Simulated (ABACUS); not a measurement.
This ABACUS 3.10.1 run on TiRe needs a look.

INPUT

```
INPUT_PARAMETERS
suffix              TiRe
calculation         scf
basis_type          lcao
pseudo_dir          ./
orbital_dir         ./
symmetry            -1
dft_functional      pz
pseudo_rcut         10
nspin               1
nbands              20
ks_solver           scalapack_gvx
smearing_method     mp
smearing_sigma      0.00367493
scf_thr             1e-07
scf_nmax            80
mixing_type         broyden
mixing_beta         0.7
cal_force           1
cal_stress          1
dft_plus_u          1
orbital_corr        2 2
hubbard_u           3 6.2
out_mul             1
out_chg             1
encut               100
```

STRU

```
ATOMIC_SPECIES
Ti 47.8670 Ti.upf
Re 186.2070 Re.upf

NUMERICAL_ORBITAL
Ti_confined-atom_6au_2s1p1d.orb
Re_confined-atom_6au_2s1p1d.orb

LATTICE_CONSTANT
1.8897261246

LATTICE_VECTORS
3.7115320000 0.2025310000 0.1824190000
0.2016630000 3.1058080000 -0.3178190000
0.1719840000 -0.3203470000 2.8946190000

ATOMIC_POSITIONS
Direct

Ti
0.0
1
0.5121533300 0.5090847800 0.4873631500 1 1 1

Re
0.0
1
0.9878466700 0.9909152200 0.0126368500 1 1 1
```

KPT

```
K_POINTS
0
Gamma
4 5 5 0 0 0
```

Potentials or basis: PseudoDojo NC SR 0.4.1 LDA stringent, SZ LCAO (the cutoffs set its grid).

Run with:

```console
$ OMP_NUM_THREADS=4 abacus > log
```

running log:

```text
ABACUS v3.10.1

               Atomic-orbital Based Ab-initio Computation at UStc

 THE PARAMETER NAME 'encut' IS NOT USED!

 !!!!!!!!!!!!!!!!!!!!!!!!!!!!!!!!!!!!!!!!!!!!!!!!!!!!!!!!!
                         NOTICE
 !!!!!!!!!!!!!!!!!!!!!!!!!!!!!!!!!!!!!!!!!!!!!!!!!!!!!!!!!

 Bad parameter, please check the input parameters in file INPUT
 CHECK IN FILE : warning.log

 !!!!!!!!!!!!!!!!!!!!!!!!!!!!!!!!!!!!!!!!!!!!!!!!!!!!!!!!!
                         NOTICE
 !!!!!!!!!!!!!!!!!!!!!!!!!!!!!!!!!!!!!!!!!!!!!!!!!!!!!!!!!
```

Problem. What happened, and what is wrong with the input?

Solution. The input was rejected before any iteration. The input holds a flaw that was put in on purpose: misspelt key (encut = 100; ecutwfc = left out).

The LDA+U band structure behind this (2 atoms in its input) lasted 0.13 s of wall time on 4 threads of AMD EPYC 7B13 (Zen 3). The host was shared with other jobs.
